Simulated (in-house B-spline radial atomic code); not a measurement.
**Al: one electron outside a closed core**

Question: which levels, fine-structure intervals and matrix elements has Al, treated as one electron over a closed core?

The numbers are computed with an in-house B-spline radial atomic code, version 1 (frozen-core Dirac-Hartree-Fock, second-order and screened correlation potential (Brueckner orbitals), static RPA core polarisation, Breit and QED for the lowest s, p, d states, no-pair Dirac-Coulomb), except any that are marked as measured or tabulated.

## (1) Starting point

```
element : aluminium (Z = 13)
charge  : 0
core    : [Ne] 3s2
nucleus : mass number 27, rms radius 3.061 fm
```

## (2) The run

Settings of the run, as the program recorded them:

```ini
basis_form = 2
Z = 13
core_configuration = [Ne] 3s2
rms_radius = 3.061
mass_number = 27
speed_of_light = 137.035999084
box_radius = 156.8
lmax = 6
intervals = 74
virtual_cutoff = 338.0
```

Run with:

```bash
> python run_mb.py task.json out
```

task.json holds these settings.

The runs that follow: Matrix elements and lines.

Before running it: what results should come out? Wanted: lowest one-electron state over this core; next one-electron state; strongest of the lines computed from the lowest state; polarisability of the lowest state; core polarisability.

As calculated:

| quantity | value |
| --- | --- |
| lowest one-electron state over this core | 3p1/2 |
| its removal energy | 6.0974 eV (DHF 5.3094 eV) |
| next one-electron state | 3p3/2 at 0.01442 eV |
| strongest of the lines computed from the lowest state (states outside the list are missing) | 4s1/2, 380.0 nm, f = 0.110 |
| polarisability of the lowest state | 51.66 bohr³ |
| core polarisability | 26.25 bohr³ |
| measured ionisation energy | 5.9858 eV (NIST Atomic Spectra Database, ionization energies) |
| recommended polarisability | 57.80 ± 1 bohr³ (Schwerdtfeger and Nagle, table of static dipole polarizabilities (2023 update)) |

In words: Correlation with the core adds 15 % to the binding of 3p1/2, and the screened shift differs from the second-order Brueckner one by +2.8 %. Core polarisation and Brueckner orbitals change the element of the strongest line by -20 %. Against 3 tabulated removal energies the mean error is 9.9 % at DHF and 1.3 % at the final rung. The outer s² shell is a soft core at so low a charge, so these levels are rough, and the hyperfine constants rougher still. Nuclear recoil, of order 0.005 % for a light ion, is left out.

**Sources of the measured values.**

From NIST Atomic Spectra Database, ionization energies: ionisation energy of Al 5.98577 eV.

The run behind this took 29 s on one thread (processor not recorded).
